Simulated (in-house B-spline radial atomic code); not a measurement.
**Fr³⁹⁺: binding energies from hole states**

Aim: binding energies of the shells of Fr³⁹⁺, from runs with electrons taken out, set against the orbital energies of the parent.

Method: Dirac-Hartree-Fock, average of configuration, Fermi nucleus, basis-set limit. Code: in-house B-spline radial atomic code version 1.

## (1) Starting point

- element: francium (Z = 87)
- charge: +39
- electrons: 48
- configuration: [Kr] 4d10 4f2
- Hamiltonian: Dirac-Coulomb
- nucleus: Fermi, rms radius 5.695 fm

Outer shells as boxes (Hund's rule):

[Kr] 4d10 4f2
```
[Kr] core
4d [↑↓][↑↓][↑↓][↑↓][↑↓]
4f [↑ ][↑ ][  ][  ][  ][  ][  ]
```

The boxes draw the filling by Hund's rule, which heavy ions in jj coupling don't follow; these runs average over all states of the configuration.

Input settings:

```ini
Z = 87
electrons = 48.0
configuration = [Kr] 4d10 4f2
hamiltonian = dirac
method = hf
spin_polarised = False
nucleus = fermi
rms_radius = 5.6951
mass_number = 223
atomic_mass = 223.019734241
speed_of_light = 137.035999084
```

This reference run was done before. Its total energy is -23421.821761 hartree, and its levels are (the highest eight at most):

```
orbital  occupation  energy (eV)  <r> (bohr)
  3d5/2           6     -4630.28      0.1490
  4s1/2           2     -2620.65      0.3322
  4p1/2           2     -2471.92      0.3293
  4p3/2           4     -2271.81      0.3560
  4d3/2           4     -2031.92      0.3472
  4d5/2           6     -1991.93      0.3551
  4f5/2    0.857143     -1720.25      0.3276
  4f7/2     1.14286     -1709.28      0.3310
```

## (2) The 1s hole

Settings: those of step 1 with these lines changed.

```diff
@@ -1,4 +1,4 @@
 Z = 87
-electrons = 48.0
-configuration = [Kr] 4d10 4f2
+electrons = 47.0
+configuration = 1s1 2s2 2p6 3s2 3p6 3d10 4s2 4p6 4d10 4f2
 hamiltonian = dirac
```

Results of the run (chosen fields of its result record, rounded):

```text
status: converged
scf [iteration, energy, orbital gradient]:
  - [1, -19497.3107085, 8.12]
  - [2, -19617.3657042, 1.24]
  - [3, -19622.2282495, 0.475]
  - [4, -19622.9933234, 0.185]
  - [5, -19623.1292583, 0.039]
  - [6, -19623.1354836, 0.000555]
  - [7, -19623.1354844, 2.52e-05]
  - [8, -19623.1354844, 2.95e-07]
energy [hartree]: {"total": -19623.1354844, "kinetic": 23127.2910422, "nuclear": -47801.3406682, "coulomb": 5338.64023931, "exact_exchange": -287.726097621}
breit [hartree]: {"gaunt": 17.77937, "retardation": -2.364472, "frequency_dependence": -0.4204732}
qed [hartree]: {"self_energy": 16.66923, "uehling": -3.695013, "wichmann_kroll": 0.1838514}
recoil [hartree]: 0.03104542
total_with_corrections [hartree]: -19594.9519373
orbitals [hartree, bohr; first row names the columns]:
  - ["name", "occ", "eps", "<r>"]
  - ["1s1/2", 1.0, -3860.7815, 0.014773]
  - ["2s1/2", 2.0, -766.47547, 0.060896]
  - ["2p1/2", 2.0, -743.90068, 0.04948]
  - ["2p3/2", 4.0, -632.43971, 0.059019]
  - ["3s1/2", 2.0, -238.44861, 0.15707]
  - ["3p1/2", 2.0, -227.19494, 0.14754]
  - ["3p3/2", 4.0, -201.21016, 0.16417]
  - ["3d3/2", 4.0, -181.88951, 0.14185]
  - ["3d5/2", 6.0, -176.46492, 0.14686]
  - ["4s1/2", 2.0, -99.861294, 0.32768]
  - ["4p1/2", 2.0, -94.598798, 0.32375]
  - ["4p3/2", 4.0, -86.870336, 0.3503]
  - ["4d3/2", 4.0, -77.952588, 0.34095]
  - ["4d5/2", 6.0, -76.387619, 0.34884]
  - ["4f5/2", 0.85714, -66.205735, 0.32116]
  - ["4f7/2", 1.1429, -65.771999, 0.32454]
sum_r [bohr^k]: {"-1": 549.4976, "1": 9.993072, "2": 3.149814}
energy_minus_base [hartree]: 3798.68628
energy_minus_base_with_corrections [hartree]: 3776.40203
```

It took 0.82 s on 1 thread, shared host.

energy_minus_base is the energy less that of the reference run.

## (3) The 2s hole

Settings: those of step 2 with these lines changed.

```diff
@@ -2,3 +2,3 @@
 electrons = 47.0
-configuration = 1s1 2s2 2p6 3s2 3p6 3d10 4s2 4p6 4d10 4f2
+configuration = 1s2 2s1 2p6 3s2 3p6 3d10 4s2 4p6 4d10 4f2
 hamiltonian = dirac
```

Result record:

```text
status: converged
scf [iteration, energy, orbital gradient]:
  - [1, -22552.4726526, 8.11]
  - [2, -22668.1500693, 1.43]
  - [3, -22672.727286, 0.548]
  - [4, -22673.449863, 0.21]
  - [5, -22673.5787651, 0.0496]
  - [6, -22673.5846079, 0.000646]
  - [7, -22673.584609, 2.26e-05]
  - [8, -22673.584609, 3.07e-07]
energy [hartree]: {"total": -22673.584609, "kinetic": 26971.3255833, "nuclear": -54797.8732452, "coulomb": 5482.69865188, "exact_exchange": -329.735598934}
breit [hartree]: {"gaunt": 31.94191, "retardation": -3.385393, "frequency_dependence": -0.7895645}
qed [hartree]: {"self_energy": 25.12799, "uehling": -5.767669, "wichmann_kroll": 0.287832}
recoil [hartree]: 0.03301387
total_with_corrections [hartree]: -22626.1364942
orbitals [hartree, bohr; first row names the columns]:
  - ["name", "occ", "eps", "<r>"]
  - ["1s1/2", 2.0, -3818.2803, 0.014802]
  - ["2s1/2", 1.0, -761.78212, 0.061424]
  - ["2p1/2", 2.0, -734.5346, 0.049962]
  - ["2p3/2", 4.0, -626.43179, 0.059431]
  - ["3s1/2", 2.0, -237.23769, 0.15763]
  - ["3p1/2", 2.0, -225.73144, 0.14839]
  - ["3p3/2", 4.0, -200.31711, 0.16483]
  - ["3d3/2", 4.0, -181.67811, 0.14219]
  - ["3d5/2", 6.0, -176.32832, 0.14714]
  - ["4s1/2", 2.0, -99.527343, 0.32867]
  - ["4p1/2", 2.0, -94.195334, 0.32508]
  - ["4p3/2", 4.0, -86.617175, 0.35129]
  - ["4d3/2", 4.0, -77.888106, 0.34137]
  - ["4d5/2", 6.0, -76.344582, 0.34916]
  - ["4f5/2", 0.85714, -66.278502, 0.32083]
  - ["4f7/2", 1.1429, -65.843103, 0.3242]
sum_r [bohr^k]: {"-1": 629.9488, "1": 9.970284, "2": 3.157898}
energy_minus_base [hartree]: 748.237152
energy_minus_base_with_corrections [hartree]: 745.217476
```

It took 0.91 s on 1 thread, shared host.

## (4) The 2p1/2 hole

In configurations, a minus sign after the shell means j = l − 1/2 and a plus sign j = l + 1/2; the count of electrons follows.

Settings: those of step 3 with these lines changed.

```diff
@@ -2,3 +2,3 @@
 electrons = 47.0
-configuration = 1s2 2s1 2p6 3s2 3p6 3d10 4s2 4p6 4d10 4f2
+configuration = 1s2 2s2 2p-1 2p+4 3s2 3p6 3d10 4s2 4p6 4d10 4f2
 hamiltonian = dirac
```

Result record:

```text
status: converged
scf [iteration, energy, orbital gradient]:
  - [1, -22578.699625, 8.11]
  - [2, -22695.3026122, 1.4]
  - [3, -22699.9462074, 0.539]
  - [4, -22700.6790301, 0.21]
  - [5, -22700.8096968, 0.0473]
  - [6, -22700.8156254, 0.000638]
  - [7, -22700.8156265, 2.37e-05]
  - [8, -22700.8156265, 2.96e-07]
energy [hartree]: {"total": -22700.8156265, "kinetic": 27014.5509475, "nuclear": -54844.9595587, "coulomb": 5460.21318045, "exact_exchange": -330.620195696}
breit [hartree]: {"gaunt": 30.61426, "retardation": -3.22616, "frequency_dependence": -0.7690428}
qed [hartree]: {"self_energy": 26.61093, "uehling": -6.098824, "wichmann_kroll": 0.3030728}
recoil [hartree]: 0.03583478
total_with_corrections [hartree]: -22653.3455543
orbitals [hartree, bohr; first row names the columns]:
  - ["name", "occ", "eps", "<r>"]
  - ["1s1/2", 2.0, -3822.6816, 0.01479]
  - ["2s1/2", 2.0, -761.57144, 0.061211]
  - ["2p1/2", 1.0, -737.8631, 0.050125]
  - ["2p3/2", 4.0, -628.61544, 0.05933]
  - ["3s1/2", 2.0, -237.63865, 0.15754]
  - ["3p1/2", 2.0, -225.65739, 0.14823]
  - ["3p3/2", 4.0, -200.56953, 0.16465]
  - ["3d3/2", 4.0, -181.6129, 0.1422]
  - ["3d5/2", 6.0, -176.47588, 0.14698]
  - ["4s1/2", 2.0, -99.63054, 0.32839]
  - ["4p1/2", 2.0, -94.185016, 0.32505]
  - ["4p3/2", 4.0, -86.686995, 0.35102]
  - ["4d3/2", 4.0, -77.873184, 0.34141]
  - ["4d5/2", 6.0, -76.385815, 0.34894]
  - ["4f5/2", 0.85714, -66.261467, 0.32091]
  - ["4f7/2", 1.1429, -65.82831, 0.32426]
sum_r [bohr^k]: {"-1": 630.4958, "1": 9.976163, "2": 3.156343}
energy_minus_base [hartree]: 721.006134
energy_minus_base_with_corrections [hartree]: 718.008415
```

It took 0.88 s on 1 thread, shared host.

## (5) The 2p3/2 hole

Settings: those of step 4 with these lines changed.

```diff
@@ -2,3 +2,3 @@
 electrons = 47.0
-configuration = 1s2 2s2 2p-1 2p+4 3s2 3p6 3d10 4s2 4p6 4d10 4f2
+configuration = 1s2 2s2 2p-2 2p+3 3s2 3p6 3d10 4s2 4p6 4d10 4f2
 hamiltonian = dirac
```

Result record:

```text
status: converged
scf [iteration, energy, orbital gradient]:
  - [1, -22686.4644456, 8.08]
  - [2, -22802.1990701, 1.34]
  - [3, -22806.7860691, 0.511]
  - [4, -22807.5103758, 0.195]
  - [5, -22807.6395984, 0.046]
  - [6, -22807.645455, 0.000662]
  - [7, -22807.6454561, 2.36e-05]
  - [8, -22807.6454561, 3.02e-07]
energy [hartree]: {"total": -22807.6454561, "kinetic": 27408.1080774, "nuclear": -55363.7709111, "coulomb": 5481.25582762, "exact_exchange": -333.238450039}
breit [hartree]: {"gaunt": 31.73517, "retardation": -3.224926, "frequency_dependence": -0.6086826}
qed [hartree]: {"self_energy": 26.56907, "uehling": -6.144758, "wichmann_kroll": 0.3057512}
recoil [hartree]: 0.03517075
total_with_corrections [hartree]: -22758.9786572
orbitals [hartree, bohr; first row names the columns]:
  - ["name", "occ", "eps", "<r>"]
  - ["1s1/2", 2.0, -3818.2872, 0.014796]
  - ["2s1/2", 2.0, -760.47478, 0.061261]
  - ["2p1/2", 2.0, -735.61496, 0.049958]
  - ["2p3/2", 3.0, -627.70282, 0.059658]
  - ["3s1/2", 2.0, -237.47091, 0.15764]
  - ["3p1/2", 2.0, -225.80895, 0.14835]
  - ["3p3/2", 4.0, -200.25297, 0.16467]
  - ["3d3/2", 4.0, -181.75441, 0.14212]
  - ["3d5/2", 6.0, -176.25005, 0.1472]
  - ["4s1/2", 2.0, -99.584582, 0.32854]
  - ["4p1/2", 2.0, -94.215858, 0.32501]
  - ["4p3/2", 4.0, -86.602997, 0.35131]
  - ["4d3/2", 4.0, -77.91008, 0.34127]
  - ["4d5/2", 6.0, -76.327886, 0.34923]
  - ["4f5/2", 0.85714, -66.2776, 0.32083]
  - ["4f7/2", 1.1429, -65.840509, 0.32422]
sum_r [bohr^k]: {"-1": 636.4596, "1": 9.97168, "2": 3.157937}
energy_minus_base [hartree]: 614.176305
energy_minus_base_with_corrections [hartree]: 612.375313
```

Wall time 0.91 s (1 thread, shared host).

## (6) The 3s hole

Settings: those of step 5 with these lines changed.

```diff
@@ -2,3 +2,3 @@
 electrons = 47.0
-configuration = 1s2 2s2 2p-2 2p+3 3s2 3p6 3d10 4s2 4p6 4d10 4f2
+configuration = 1s2 2s2 2p6 3s1 3p6 3d10 4s2 4p6 4d10 4f2
 hamiltonian = dirac
```

Result record:

```text
status: converged
scf [iteration, energy, orbital gradient]:
  - [1, -23080.6332063, 7.91]
  - [2, -23186.0542127, 1.55]
  - [3, -23189.9756728, 0.608]
  - [4, -23190.6005969, 0.241]
  - [5, -23190.7135325, 0.0518]
  - [6, -23190.7184711, 0.000808]
  - [7, -23190.7184723, 2.02e-05]
  - [8, -23190.7184724, 2.47e-07]
energy [hartree]: {"total": -23190.7184724, "kinetic": 27718.9014566, "nuclear": -56153.1214607, "coulomb": 5587.05501578, "exact_exchange": -343.553483973}
breit [hartree]: {"gaunt": 33.48047, "retardation": -3.525418, "frequency_dependence": -0.7689862}
qed [hartree]: {"self_energy": 26.33423, "uehling": -6.04793, "wichmann_kroll": 0.30125}
recoil [hartree]: 0.03400775
total_with_corrections [hartree]: -23140.9108514
orbitals [hartree, bohr; first row names the columns]:
  - ["name", "occ", "eps", "<r>"]
  - ["1s1/2", 2.0, -3808.2672, 0.014801]
  - ["2s1/2", 2.0, -755.17803, 0.061473]
  - ["2p1/2", 2.0, -728.54226, 0.050154]
  - ["2p3/2", 4.0, -621.36564, 0.059656]
  - ["3s1/2", 1.0, -236.34262, 0.15877]
  - ["3p1/2", 2.0, -223.75053, 0.14923]
  - ["3p3/2", 4.0, -198.65914, 0.16578]
  - ["3d3/2", 4.0, -180.04079, 0.1433]
  - ["3d5/2", 6.0, -174.84281, 0.14822]
  - ["4s1/2", 2.0, -99.19183, 0.32934]
  - ["4p1/2", 2.0, -93.841109, 0.32628]
  - ["4p3/2", 4.0, -86.308454, 0.35249]
  - ["4d3/2", 4.0, -77.586733, 0.34281]
  - ["4d5/2", 6.0, -76.070496, 0.35053]
  - ["4f5/2", 0.85714, -66.249815, 0.32152]
  - ["4f7/2", 1.1429, -65.821018, 0.32483]
sum_r [bohr^k]: {"-1": 645.531, "1": 9.916793, "2": 3.159205}
energy_minus_base [hartree]: 231.103288
energy_minus_base_with_corrections [hartree]: 230.443118
```

Run time: 0.9 s. Hardware: 1 thread, shared host.

## (7) The 3p1/2 hole

Settings: those of step 6 with these lines changed.

```diff
@@ -2,3 +2,3 @@
 electrons = 47.0
-configuration = 1s2 2s2 2p6 3s1 3p6 3d10 4s2 4p6 4d10 4f2
+configuration = 1s2 2s2 2p6 3s2 3p-1 3p+4 3d10 4s2 4p6 4d10 4f2
 hamiltonian = dirac
```

Result record:

```text
status: converged
scf [iteration, energy, orbital gradient]:
  - [1, -23091.9475555, 7.95]
  - [2, -23198.2031127, 1.61]
  - [3, -23202.1315055, 0.635]
  - [4, -23202.7587864, 0.251]
  - [5, -23202.8724684, 0.0522]
  - [6, -23202.8773949, 0.000754]
  - [7, -23202.8773962, 2.21e-05]
  - [8, -23202.8773962, 2.49e-07]
energy [hartree]: {"total": -23202.8773962, "kinetic": 27736.6561053, "nuclear": -56174.80972, "coulomb": 5579.34898971, "exact_exchange": -344.072771246}
breit [hartree]: {"gaunt": 33.21733, "retardation": -3.496242, "frequency_dependence": -0.7721536}
qed [hartree]: {"self_energy": 26.67651, "uehling": -6.124543, "wichmann_kroll": 0.3047333}
recoil [hartree]: 0.03466056
total_with_corrections [hartree]: -23153.037104
orbitals [hartree, bohr; first row names the columns]:
  - ["name", "occ", "eps", "<r>"]
  - ["1s1/2", 2.0, -3809.1111, 0.0148]
  - ["2s1/2", 2.0, -755.78492, 0.061412]
  - ["2p1/2", 2.0, -728.6658, 0.050195]
  - ["2p3/2", 4.0, -621.81328, 0.059641]
  - ["3s1/2", 2.0, -235.86632, 0.15833]
  - ["3p1/2", 1.0, -224.50603, 0.14969]
  - ["3p3/2", 4.0, -199.1095, 0.16565]
  - ["3d3/2", 4.0, -179.87842, 0.14322]
  - ["3d5/2", 6.0, -175.07915, 0.14814]
  - ["4s1/2", 2.0, -99.294252, 0.32944]
  - ["4p1/2", 2.0, -93.769172, 0.326]
  - ["4p3/2", 4.0, -86.35429, 0.35235]
  - ["4d3/2", 4.0, -77.598233, 0.34274]
  - ["4d5/2", 6.0, -76.100699, 0.35038]
  - ["4f5/2", 0.85714, -66.223921, 0.32164]
  - ["4f7/2", 1.1429, -65.847869, 0.32461]
sum_r [bohr^k]: {"-1": 645.7816, "1": 9.922223, "2": 3.159741}
energy_minus_base [hartree]: 218.944365
energy_minus_base_with_corrections [hartree]: 218.316866
```

Wall time 0.89 s (1 thread, shared host).

Radial density 4πr²n(r) and radial functions P(r) = rR(r):

```
r (bohr)      4πr²n    3p3/2   4f7/2
 0.00119      21.60   0.0135  0.0000
 0.00172      34.87   0.0266  0.0000
 0.00247      53.59   0.0510  0.0000
 0.00356      78.01   0.0972  0.0000
 0.00513      104.5   0.1813  0.0000
 0.00740      125.1   0.3281  0.0001
  0.0107      129.5   0.5689  0.0004
  0.0154      118.5   0.9144  0.0015
  0.0221      114.8   1.3201  0.0055
  0.0319      141.3   1.6146  0.0193
  0.0460      165.9   1.4206  0.0628
  0.0663      143.9   0.3650  0.1831
  0.0955      137.8  -1.3669  0.4635
   0.138      143.3  -2.6322  0.9785
   0.198      80.54  -2.3011  1.5950
   0.286      79.34  -0.9953  1.8844
   0.412      55.72  -0.1881  1.4281
   0.594      7.738  -0.0123  0.5866
   0.856     0.1350  -0.0002  0.0994
    1.23  0.0001564   0.0000  0.0047
```

Clear maxima of the radial density (full grid of the record): 0.0089, 0.046, 0.12, 0.29 bohr.

X-ray form factor of the spherical density:

```csv
sinθ/λ (1/Å),f (electrons)
0,47.000
0.1,46.768
0.2,46.082
0.3,44.974
0.4,43.491
0.6,39.658
0.8,35.168
1,30.602
1.4,22.880
1.8,17.943
2.5,13.666
4,7.978
6,4.729
```

## (8) The 3p3/2 hole

Settings: those of step 7 with these lines changed.

```diff
@@ -2,3 +2,3 @@
 electrons = 47.0
-configuration = 1s2 2s2 2p6 3s2 3p-1 3p+4 3d10 4s2 4p6 4d10 4f2
+configuration = 1s2 2s2 2p6 3s2 3p-2 3p+3 3d10 4s2 4p6 4d10 4f2
 hamiltonian = dirac
```

Result record:

```text
status: converged
scf [iteration, energy, orbital gradient]:
  - [1, -23119.2645311, 8.41]
  - [2, -23223.1650275, 1.47]
  - [3, -23226.9552522, 0.581]
  - [4, -23227.5613407, 0.23]
  - [5, -23227.6713991, 0.0491]
  - [6, -23227.6761447, 0.000764]
  - [7, -23227.676146, 2.1e-05]
  - [8, -23227.676146, 2.34e-07]
energy [hartree]: {"total": -23227.676146, "kinetic": 27828.6106938, "nuclear": -56302.5139331, "coulomb": 5591.47155221, "exact_exchange": -345.244458829}
breit [hartree]: {"gaunt": 33.45147, "retardation": -3.495249, "frequency_dependence": -0.7288693}
qed [hartree]: {"self_energy": 26.67171, "uehling": -6.136853, "wichmann_kroll": 0.3054421}
recoil [hartree]: 0.03447933
total_with_corrections [hartree]: -23177.5740202
orbitals [hartree, bohr; first row names the columns]:
  - ["name", "occ", "eps", "<r>"]
  - ["1s1/2", 2.0, -3808.0105, 0.014801]
  - ["2s1/2", 2.0, -755.2387, 0.061429]
  - ["2p1/2", 2.0, -728.45127, 0.050151]
  - ["2p3/2", 4.0, -621.11893, 0.059707]
  - ["3s1/2", 2.0, -235.64233, 0.15838]
  - ["3p1/2", 2.0, -223.97497, 0.14925]
  - ["3p3/2", 3.0, -198.98157, 0.16634]
  - ["3d3/2", 4.0, -179.98658, 0.14335]
  - ["3d5/2", 6.0, -174.62169, 0.14824]
  - ["4s1/2", 2.0, -99.248811, 0.3296]
  - ["4p1/2", 2.0, -93.83569, 0.32632]
  - ["4p3/2", 4.0, -86.263376, 0.35211]
  - ["4d3/2", 4.0, -77.569909, 0.3429]
  - ["4d5/2", 6.0, -76.043173, 0.35069]
  - ["4f5/2", 0.85714, -66.240274, 0.3216]
  - ["4f7/2", 1.1429, -65.78071, 0.32511]
sum_r [bohr^k]: {"-1": 647.2496, "1": 9.911958, "2": 3.157899}
energy_minus_base [hartree]: 194.145615
energy_minus_base_with_corrections [hartree]: 193.77995
```

Wall time 0.8 s (1 thread, shared host).

## (9) The 3d3/2 hole

Settings: those of step 8 with these lines changed.

```diff
@@ -2,3 +2,3 @@
 electrons = 47.0
-configuration = 1s2 2s2 2p6 3s2 3p-2 3p+3 3d10 4s2 4p6 4d10 4f2
+configuration = 1s2 2s2 2p6 3s2 3p6 3d-3 3d+6 4s2 4p6 4d10 4f2
 hamiltonian = dirac
```

Result record:

```text
status: converged
scf [iteration, energy, orbital gradient]:
  - [1, -23137.3255767, 7.96]
  - [2, -23242.5008958, 1.5]
  - [3, -23246.2969044, 0.591]
  - [4, -23246.90565, 0.234]
  - [5, -23247.016581, 0.047]
  - [6, -23247.0213111, 0.000603]
  - [7, -23247.0213121, 2.25e-05]
  - [8, -23247.0213121, 2.01e-07]
energy [hartree]: {"total": -23247.0213121, "kinetic": 27850.5784086, "nuclear": -56331.0413779, "coulomb": 5579.30972334, "exact_exchange": -345.868066151}
breit [hartree]: {"gaunt": 33.57842, "retardation": -3.533285, "frequency_dependence": -0.7643366}
qed [hartree]: {"self_energy": 26.73348, "uehling": -6.13733, "wichmann_kroll": 0.3054972}
recoil [hartree]: 0.03452512
total_with_corrections [hartree]: -23196.8043338
orbitals [hartree, bohr; first row names the columns]:
  - ["name", "occ", "eps", "<r>"]
  - ["1s1/2", 2.0, -3807.9293, 0.014802]
  - ["2s1/2", 2.0, -755.83649, 0.06143]
  - ["2p1/2", 2.0, -728.73729, 0.050145]
  - ["2p3/2", 4.0, -621.862, 0.059661]
  - ["3s1/2", 2.0, -236.27408, 0.15825]
  - ["3p1/2", 2.0, -223.99321, 0.14919]
  - ["3p3/2", 4.0, -199.23852, 0.16559]
  - ["3d3/2", 3.0, -180.38745, 0.14397]
  - ["3d5/2", 6.0, -175.25721, 0.14804]
  - ["4s1/2", 2.0, -99.324892, 0.32937]
  - ["4p1/2", 2.0, -93.869224, 0.32617]
  - ["4p3/2", 4.0, -86.368257, 0.3523]
  - ["4d3/2", 4.0, -77.572919, 0.34211]
  - ["4d5/2", 6.0, -76.129683, 0.35025]
  - ["4f5/2", 0.85714, -66.19016, 0.32181]
  - ["4f7/2", 1.1429, -65.857569, 0.3245]
sum_r [bohr^k]: {"-1": 647.5775, "1": 9.925715, "2": 3.160275}
energy_minus_base [hartree]: 174.800449
energy_minus_base_with_corrections [hartree]: 174.549636
```

It took 0.82 s on 1 thread, shared host.

## (10) Binding energies

| hole | ΔSCF (eV) | with Breit, QED, recoil (eV) | −ε of the parent (eV) | −ε less ΔSCF (eV) |
| --- | --- | --- | --- | --- |
| 1s | 103367.5 | 102761.1 | 103441.2 | 73.73 |
| 2s | 20360.6 | 20278.4 | 20394.8 | 34.21 |
| 2p1/2 | 19619.6 | 19538.0 | 19659.1 | 39.54 |
| 2p3/2 | 16712.6 | 16663.6 | 16747.2 | 34.56 |
| 3s | 6288.64 | 6270.68 | 6300.17 | 11.53 |
| 3p1/2 | 5957.78 | 5940.70 | 5970.46 | 12.68 |
| 3p3/2 | 5282.97 | 5273.02 | 5293.77 | 10.80 |
| 3d3/2 | 4756.56 | 4749.74 | 4769.94 | 13.38 |

Every ΔSCF value lies below −ε, since the other electrons relax into the hole: by 73.7 eV for 1s and 13.38 eV for 3d3/2. The difference of the 1s and 2p3/2 holes gives a Kα1 line at 86097.6 eV for this charge state (with Breit, QED and recoil). The spin-orbit splitting of the 2p hole is 2874.42 eV with those corrections. Values are for the free ion, measured from the vacuum level.
